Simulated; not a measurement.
# Sb: a two-dimensional strain map, part 4 of 4

Aim: for Sb, strain the cell in the xy plane and along z independently.

DFT r2SCAN, scalar-relativistic, plane waves, PAW. The steps go on from the part before.

### Step 20. p = 0.040, q = 0.000

Input file input.yaml:

```yaml
crystal:
  lattice:
    - [3.5037601867, 0.0, 0.0]
    - [-1.7518800934, 3.0343453304, 0.0]
    - [0.0, 0.0, 5.33]
  atoms:
    - { symbol: Sb, position: [0.3333333333, 0.6666666667, 0.25] }
    - { symbol: Sb, position: [0.6666666667, 0.3333333333, 0.75] }
basis:
  ecutwfc: 500
kpoints:
  mp_grid: { grid: [18, 18, 10] }
hamiltonian:
  xc: r2scan
scf:
  occupations: { method: gaussian, width: 0.15 }
output:
  forces: true
  stress: true
  eigenvalues: true
  write_density: true
  write_potential: true
  elf: true
  volumetric_format: npy
```

The run is started by

```sh
$ dft run input.yaml --threads 1 --pin off --max-ram 2560MiB --backend cpu --events-out ev --progress --plain --runs-dir out
```

The log of the run, cut to the lines that bear on the results:

```text
Warning: RAYON_NUM_THREADS=1 ignored (pool sized by the plan → 1); use --threads N
[...]
Pseudopotentials: kind: paw
Pseudopotential: Sb, paw, valence charge 15, recommended cutoff 500 eV (meta_gga), Sb.paw
Functional definition: r2SCAN
[...]
Crystal: 2 atoms, lattice volume = 56.667 Å³
Basis set: ecut = 500 eV, 1435 PW (Γ), exchange–correlation on 108×108×160 points (64 copies of the dense FFT grid, shifted against one another)
[...]
--- Stress (GPa, compression-positive) ---
       -2.112949      -0.000000       0.000000
       -0.000000      -2.112949       0.000000
        0.000000       0.000000      -3.073693
  P = ⅓ Tr σ = -2.4332 GPa (-24.332 kbar)
--- Band table (eV; the first three rows and the last of 222) ---
  k-point 0: bands = ["-19.3491", "-19.3477", "-19.3464", "-19.3464", "-19.3310", "-19.3310", "-19.3265", "-19.3265", "-19.2822", "-19.2822", "-2.3691", "2.0751", "5.1193", "13.5121", "13.5121", "15.4440", "15.4440", "17.0036", "18.0816"]
[...]
```

It took 22 s on 1 thread of Oxide Virtual Turin-like (Zen 5), shared host; peak memory 0.66 GiB.

Density in a lattice plane of the grid's cell (edges 3.50 and 5.33 Å, at 0.333 of the third edge), which holds Sb.

Ten even steps from ' ' (0.09 e/Å³) to '@' (20.44 e/Å³):
```
                                
                                
                  ....::..      
                ..--****==..    
                ..==@@@@**::    
                ..--****==..    
                  ..::::..      
                                
                                
                                
                                
                                
                                
                                
                                
                                
                                
                                
                                
                                
```
Columns run along the first of these edges and rows up along the second, over one cell in 16 and 20 even steps from the bottom left corner. Atoms in the plane (fractional): Sb at (0.67, 0.75).

ELF in the same plane.

Ten even steps from ' ' (0.00) to '@' (0.47):
```
##++==--==**%%@@@@%%%%%%%%@@@@%%
@@**====++%%@@%%%%##****####%%@@
@@%%++++##@@@@##**==::..--++##%%
@@@@****%%@@%%##--        ::**%%
@@@@##**%%@@%%**::        ..++##
@@@@****%%@@%%##--        ::**%%
@@%%++++##@@@@##**==::::--++##%%
@@**====++%%@@%%####****####%%@@
##++==--==**%%@@@@%%%%%%%%%%@@%%
++++++++++++**##%%%%%%%%%%%%##**
####%%%%%%##**++++++******++++**
@@@@@@@@@@@@%%**++==------==**##
@@@@@@@@@@@@@@%%++----::--++##@@
@@%%%%%%%%@@@@%%**==::::--++%%@@
@@%%%%%%%%@@@@@@**==::::--++%%@@
@@%%%%%%%%@@@@%%**==::::--++%%@@
@@@@@@@@@@@@@@%%++----::--++##@@
@@@@@@@@@@@@%%**++==----====**##
####%%%%####****++********++++**
++++++++++++**##%%@@@@@@@@%%##**
```
Columns run along the first of these edges and rows up along the second, over one cell in 16 and 20 even steps from the bottom left corner. Atoms in the plane (fractional): Sb at (0.67, 0.75).

Both are smooth fields of the valence electrons: close to the nuclei they are not physical.

The highest ELF values outside the cores: 0.50 beside Sb, off the lines to its neighbours, 1.3 Å from Sb.

### Step 21. At p = 0.040, q = 0.080

Edit input.yaml of step 20 so:

```diff
@@ -4,3 +4,3 @@
     - [-1.7518800934, 3.0343453304, 0.0]
-    - [0.0, 0.0, 5.33]
+    - [0.0, 0.0, 5.7564]
   atoms:
@@ -20,5 +20 @@
   eigenvalues: true
-  write_density: true
-  write_potential: true
-  elf: true
-  volumetric_format: npy
```

The run is started by

```sh
$ dft run input.yaml --threads 1 --pin off --max-ram 2560MiB --backend cpu --events-out ev --progress --plain --runs-dir out
```

The log of the run, cut to the lines that bear on the results:

```text
[...]
SCF converged after 6 iterations
Free energy (F): -12997.269451 eV
[...]
E sigma→0 (E₀):  -12997.262339 eV
Entropy (-TS):   -0.014223 eV (-7.112 meV/atom)
Fermi energy:    9.675544 eV
[...]
--- Forces (eV/Å), atoms counted from 1 ---
  atom   1  Sb     0.00000000     0.00000000     0.00000000
  atom   2  Sb    -0.00000000    -0.00000000     0.00000000
[...]
--- Stress (GPa, compression-positive) ---
       -6.059517      -0.000000      -0.000000
       -0.000000      -6.059517      -0.000000
       -0.000000      -0.000000      -5.232683
  P = ⅓ Tr σ = -5.7839 GPa (-57.839 kbar)
--- Band table (eV; the first three rows and the last of 222) ---
  k-point 0: bands = ["-20.4753", "-20.4666", "-20.4642", "-20.4642", "-20.4617", "-20.4617", "-20.4567", "-20.4567", "-20.4224", "-20.4224", "-2.9316", "0.3333", "4.3252", "12.8653", "12.8653", "14.3164", "14.3164", "14.3251", "17.5474"]
[...]
```

Wall time 16 s (1 thread of Oxide Virtual Turin-like (Zen 5), shared host); peak memory 0.7 GiB.

### Step 22. At p = 0.080, q = -0.040

Edit input.yaml of step 21 so:

```diff
@@ -2,5 +2,5 @@
   lattice:
-    - [3.5037601867, 0.0, 0.0]
-    - [-1.7518800934, 3.0343453304, 0.0]
-    - [0.0, 0.0, 5.7564]
+    - [3.6385201939, 0.0, 0.0]
+    - [-1.819260097, 3.15105092, 0.0]
+    - [0.0, 0.0, 5.1168]
   atoms:
```

The run is started by

```sh
$ dft run input.yaml --threads 1 --pin off --max-ram 2560MiB --backend cpu --events-out ev --progress --plain --runs-dir out
```

The log of the run, cut to the lines that bear on the results:

```text
[...]
SCF converged after 6 iterations
Free energy (F): -12997.370816 eV
[...]
E sigma→0 (E₀):  -12997.362665 eV
Entropy (-TS):   -0.016301 eV (-8.150 meV/atom)
Fermi energy:    10.140216 eV
[...]
--- Forces (eV/Å), atoms counted from 1 ---
  atom   1  Sb     0.00000000    -0.00000000     0.00000000
  atom   2  Sb    -0.00000000     0.00000000     0.00000000
[...]
--- Stress (GPa, compression-positive) ---
       -2.737849      -0.000000       0.000000
        0.000000      -2.737849       0.000000
        0.000000       0.000000      -5.387220
  P = ⅓ Tr σ = -3.6210 GPa (-36.210 kbar)
--- Band table (eV; the first three rows and the last of 222) ---
  k-point 0: bands = ["-19.8773", "-19.8773", "-19.8700", "-19.8542", "-19.8420", "-19.8420", "-19.8377", "-19.8377", "-19.7995", "-19.7995", "-2.6735", "2.3220", "4.9920", "12.0288", "12.0288", "14.2007", "14.2007", "16.5078", "16.6542"]
[...]
```

It took 14 s on 1 thread of Oxide Virtual Turin-like (Zen 5), shared host; peak memory 0.66 GiB.

### Step 23. p = 0.080, q = 0.040

Edit input.yaml of step 22 so:

```diff
@@ -4,3 +4,3 @@
     - [-1.819260097, 3.15105092, 0.0]
-    - [0.0, 0.0, 5.1168]
+    - [0.0, 0.0, 5.5432]
   atoms:
```

The run is started by

```sh
$ dft run input.yaml --threads 1 --pin off --max-ram 2560MiB --backend cpu --events-out ev --progress --plain --runs-dir out
```

The log of the run, cut to the lines that bear on the results:

```text
[...]
SCF converged after 6 iterations
Free energy (F): -12997.169949 eV
[...]
E sigma→0 (E₀):  -12997.161684 eV
Entropy (-TS):   -0.016530 eV (-8.265 meV/atom)
Fermi energy:    9.062546 eV
[...]
--- Forces (eV/Å), atoms counted from 1 ---
  atom   1  Sb     0.00000000    -0.00000000     0.00000000
  atom   2  Sb    -0.00000000     0.00000000     0.00000000
[...]
--- Stress (GPa, compression-positive) ---
       -6.502403      -0.000000       0.000000
       -0.000000      -6.502403       0.000000
        0.000000       0.000000      -7.312636
  P = ⅓ Tr σ = -6.7725 GPa (-67.725 kbar)
--- Band table (eV; the first three rows and the last of 222) ---
  k-point 0: bands = ["-20.9972", "-20.9963", "-20.9963", "-20.9962", "-20.9849", "-20.9849", "-20.9823", "-20.9823", "-20.9535", "-20.9535", "-3.2192", "0.4875", "4.1073", "11.4163", "11.4163", "13.0800", "13.0800", "14.3201", "15.9762"]
[...]
```

Run time: 17 s. Hardware: 1 thread of Oxide Virtual Turin-like (Zen 5), shared host; peak memory 0.69 GiB.

### Step 24. At p = -0.040, q = -0.040

Edit input.yaml of step 23 so:

```diff
@@ -2,5 +2,5 @@
   lattice:
-    - [3.6385201939, 0.0, 0.0]
-    - [-1.819260097, 3.15105092, 0.0]
-    - [0.0, 0.0, 5.5432]
+    - [3.2342401723, 0.0, 0.0]
+    - [-1.6171200862, 2.8009341512, 0.0]
+    - [0.0, 0.0, 5.1168]
   atoms:
@@ -20 +20,5 @@
   eigenvalues: true
+  write_density: true
+  write_potential: true
+  elf: true
+  volumetric_format: npy
```

The run is started by

```sh
$ dft run input.yaml --threads 1 --pin off --max-ram 2560MiB --backend cpu --events-out ev --progress --plain --runs-dir out
```

The log of the run, cut to the lines that bear on the results:

```text
Warning: RAYON_NUM_THREADS=1 ignored (pool sized by the plan → 1); use --threads N
[...]
[... 3 set-up lines as earlier in the session ...]
[...]
Crystal: 2 atoms, lattice volume = 46.353 Å³
Basis set: ecut = 500 eV, 1141 PW (Γ), exchange–correlation on 96×96×160 points (64 copies of the dense FFT grid, shifted against one another)
[...]
--- Stress (GPa, compression-positive) ---
       13.046829       0.000000       0.000000
        0.000000      13.046829       0.000000
        0.000000       0.000000      15.285646
  P = ⅓ Tr σ = 13.7931 GPa (137.931 kbar)
--- Band table (eV; the first three rows and the last of 222) ---
  k-point 0: bands = ["-16.0641", "-16.0639", "-16.0466", "-16.0466", "-16.0369", "-16.0369", "-16.0367", "-16.0367", "-15.9315", "-15.9315", "-0.6926", "4.6944", "7.0785", "18.3276", "18.3276", "20.5596", "20.5596", "21.8874", "22.9544"]
[...]
```

It took 12 s on 1 thread of Oxide Virtual Turin-like (Zen 5), shared host; peak memory 0.6 GiB.

Density in a lattice plane of the grid's cell (edges 3.23 and 5.12 Å, at 0.333 of the third edge), which holds Sb.

Ten even steps from '0' (0.13 e/Å³) to '9' (19.39 e/Å³):
```
0000000000000000
0000000000000000
0000000001221000
0000000014674200
0000000025996310
0000000014674200
0000000001221000
0000000000000000
0000000000000000
0000000000000000
0000000000000000
0000000000000000
0000000000000000
0000000000000000
0000000000000000
0000000000000000
0000000000000000
0000000000000000
0000000000000000
0000000000000000
```
Columns run along the first of these edges and rows up along the second, over one cell in 16 and 20 even steps from the bottom left corner. Atoms in the plane (fractional): Sb at (0.67, 0.75).

ELF in the same plane.

Ten even steps from ' ' (0.00) to '@' (0.43):
```
%%**++++++##@@@@@@@@%%%%%%@@@@@@
@@##++++##@@@@@@%%##****##%%%%@@
@@@@####%%@@@@%%**--::..--++##%%
@@@@%%%%@@@@%%**--        ::++%%
@@@@%%%%@@@@%%**::        ..++%%
@@@@%%%%@@@@%%**--        ::++%%
@@@@####%%@@@@%%**--::..--++##%%
@@##++++##@@@@@@%%##****##%%%%@@
%%**++++++##@@@@@@@@%%%%%%@@@@@@
************##%%@@@@@@@@@@@@%%##
%%%%%%%%%%%%####################
@@@@@@@@@@@@@@##**++====++**##%%
@@@@@@@@@@@@@@%%##++======**%%@@
@@%%%%%%%%@@@@@@##++====++##@@@@
@@%%%%%%%%@@@@@@##++====++##@@@@
@@%%%%%%%%@@@@@@##++====++##@@@@
@@@@@@@@@@@@@@%%##++======**%%@@
@@@@@@@@@@@@@@##**++====++**##%%
%%%%%%%%%%%%####################
************##%%@@@@@@@@@@@@%%##
```
Columns run along the first of these edges and rows up along the second, over one cell in 16 and 20 even steps from the bottom left corner. Atoms in the plane (fractional): Sb at (0.67, 0.75).

Both are smooth fields of the valence electrons: close to the nuclei they are not physical.

The highest ELF values outside the cores: 0.45 on the Sb–Sb line, 1.3 Å from Sb.

### Step 25. p = -0.040, q = 0.040

Edit input.yaml of step 24 so:

```diff
@@ -4,3 +4,3 @@
     - [-1.6171200862, 2.8009341512, 0.0]
-    - [0.0, 0.0, 5.1168]
+    - [0.0, 0.0, 5.5432]
   atoms:
@@ -20,5 +20 @@
   eigenvalues: true
-  write_density: true
-  write_potential: true
-  elf: true
-  volumetric_format: npy
```

The run is started by

```sh
$ dft run input.yaml --threads 1 --pin off --max-ram 2560MiB --backend cpu --events-out ev --progress --plain --runs-dir out
```

The log of the run, cut to the lines that bear on the results:

```text
[...]
SCF converged after 6 iterations
Free energy (F): -12997.331668 eV
[...]
E sigma→0 (E₀):  -12997.325581 eV
Entropy (-TS):   -0.012174 eV (-6.087 meV/atom)
Fermi energy:    12.892830 eV
[...]
--- Forces (eV/Å), atoms counted from 1 ---
  atom   1  Sb     0.00000000    -0.00000000     0.00000000
  atom   2  Sb    -0.00000000     0.00000000     0.00000000
[...]
--- Stress (GPa, compression-positive) ---
        7.124877      -0.000000      -0.000000
       -0.000000       7.124877      -0.000000
       -0.000000      -0.000000       3.603993
  P = ⅓ Tr σ = 5.9512 GPa (59.512 kbar)
--- Band table (eV; the first three rows and the last of 222) ---
  k-point 0: bands = ["-17.4431", "-17.4252", "-17.4241", "-17.4241", "-17.4189", "-17.4189", "-17.3833", "-17.3833", "-17.3285", "-17.3285", "-1.3868", "2.5569", "6.0843", "17.5485", "17.5485", "18.1717", "19.2685", "19.2685", "22.2780"]
[...]
```

It took 16 s on 1 thread of Oxide Virtual Turin-like (Zen 5), shared host; peak memory 0.63 GiB.

### Step 26. p = 0.040, q = -0.040

Edit input.yaml of step 25 so:

```diff
@@ -2,5 +2,5 @@
   lattice:
-    - [3.2342401723, 0.0, 0.0]
-    - [-1.6171200862, 2.8009341512, 0.0]
-    - [0.0, 0.0, 5.5432]
+    - [3.5037601867, 0.0, 0.0]
+    - [-1.7518800934, 3.0343453304, 0.0]
+    - [0.0, 0.0, 5.1168]
   atoms:
```

The run is started by

```sh
$ dft run input.yaml --threads 1 --pin off --max-ram 2560MiB --backend cpu --events-out ev --progress --plain --runs-dir out
```

The log of the run, cut to the lines that bear on the results:

```text
[...]
SCF converged after 6 iterations
Free energy (F): -12997.409186 eV
[...]
E sigma→0 (E₀):  -12997.401823 eV
Entropy (-TS):   -0.014726 eV (-7.363 meV/atom)
Fermi energy:    11.368308 eV
[...]
--- Forces (eV/Å), atoms counted from 1 ---
  atom   1  Sb     0.00000000    -0.00000000     0.00000000
  atom   2  Sb    -0.00000000     0.00000000     0.00000000
[...]
--- Stress (GPa, compression-positive) ---
        0.222630      -0.000000       0.000000
       -0.000000       0.222630       0.000000
        0.000000       0.000000      -0.667550
  P = ⅓ Tr σ = -0.0741 GPa (-0.741 kbar)
--- Band table (eV; the first three rows and the last of 222) ---
  k-point 0: bands = ["-18.7367", "-18.7367", "-18.7347", "-18.7221", "-18.7059", "-18.7059", "-18.7000", "-18.7000", "-18.6497", "-18.6497", "-2.0709", "3.0921", "5.6090", "13.8460", "13.8460", "16.0420", "16.0420", "18.3660", "18.3723"]
[...]
```

Run time: 9.3 s. Hardware: 1 thread of Oxide Virtual Turin-like (Zen 5), shared host; peak memory 0.66 GiB.

### Step 27. Point p = 0.040, q = 0.040

Edit input.yaml of step 26 so:

```diff
@@ -4,3 +4,3 @@
     - [-1.7518800934, 3.0343453304, 0.0]
-    - [0.0, 0.0, 5.1168]
+    - [0.0, 0.0, 5.5432]
   atoms:
```

The run is started by

```sh
$ dft run input.yaml --threads 1 --pin off --max-ram 2560MiB --backend cpu --events-out ev --progress --plain --runs-dir out
```

The log of the run, cut to the lines that bear on the results:

```text
[...]
SCF converged after 6 iterations
Free energy (F): -12997.332120 eV
[...]
E sigma→0 (E₀):  -12997.324019 eV
Entropy (-TS):   -0.016202 eV (-8.101 meV/atom)
Fermi energy:    10.186971 eV
[...]
--- Forces (eV/Å), atoms counted from 1 ---
  atom   1  Sb     0.00000000    -0.00000000    -0.00000000
  atom   2  Sb     0.00000000     0.00000000     0.00000000
[...]
--- Stress (GPa, compression-positive) ---
       -4.590884       0.000000       0.000000
        0.000000      -4.590884      -0.000000
        0.000000      -0.000000      -3.734178
  P = ⅓ Tr σ = -4.3053 GPa (-43.053 kbar)
--- Band table (eV; the first three rows and the last of 222) ---
  k-point 0: bands = ["-19.9297", "-19.9245", "-19.9185", "-19.9185", "-19.9175", "-19.9175", "-19.9141", "-19.9141", "-19.8714", "-19.8714", "-2.6553", "1.1590", "4.6962", "13.1863", "13.1863", "14.8684", "14.8684", "15.6411", "17.8063"]
[...]
```

Run time: 16 s. Hardware: 1 thread of Oxide Virtual Turin-like (Zen 5), shared host; peak memory 0.68 GiB.

### Step 28. Results of the scan

Energy above the undisturbed cell in meV/atom; points alike by symmetry are filled in, and a dash was not computed:

```
 p \ q  -0.080  -0.040  0.000  0.040  0.080
-0.080   531.5   364.7  254.4  183.3  137.1
-0.040   238.8   141.0   65.7   27.7   12.7
 0.000    72.2    25.4    0.0  -12.1   -1.4
 0.040    -3.9   -11.0    4.1   27.5   58.8
 0.080   -26.5     8.1   54.4  108.6  165.9
```

Pressure in GPa:

| p \ q | -0.080 | -0.040 | 0.000 | 0.040 | 0.080 |
| --- | --- | --- | --- | --- | --- |
| -0.080 | 33.3 | 25.9 | 20.1 | 15.7 | 12.3 |
| -0.040 | 19.3 | 13.8 | 9.3 | 6.0 | 3.4 |
| 0.000 | 9.7 | 5.5 | 2.3 | -0.3 | -2.3 |
| 0.040 | 3.3 | -0.1 | -2.4 | -4.3 | -5.8 |
| 0.080 | -1.0 | -3.6 | -5.5 | -6.8 | -7.8 |

### Step 29. Results

The summary covers parts 1 to 4.

| quantity | value |
| --- | --- |
| highest point | 531.5 meV/atom at (p, q) = (-0.080, -0.080) |
| lowest point away from the origin | -26.5 meV/atom at (0.080, -0.080) |

Of the points run, the lowest is (0.080, -0.080), 26.5 meV/atom below the undisturbed cell, which was taken as given and not relaxed at this level. At |p| = |q| = 0.080, points where p and q have the same sign cost 348.7 meV/atom on average, those of opposite sign 55.3: stretching in the plane is cheaper with a contraction along z. The runs treat Sb without spin-orbit coupling.
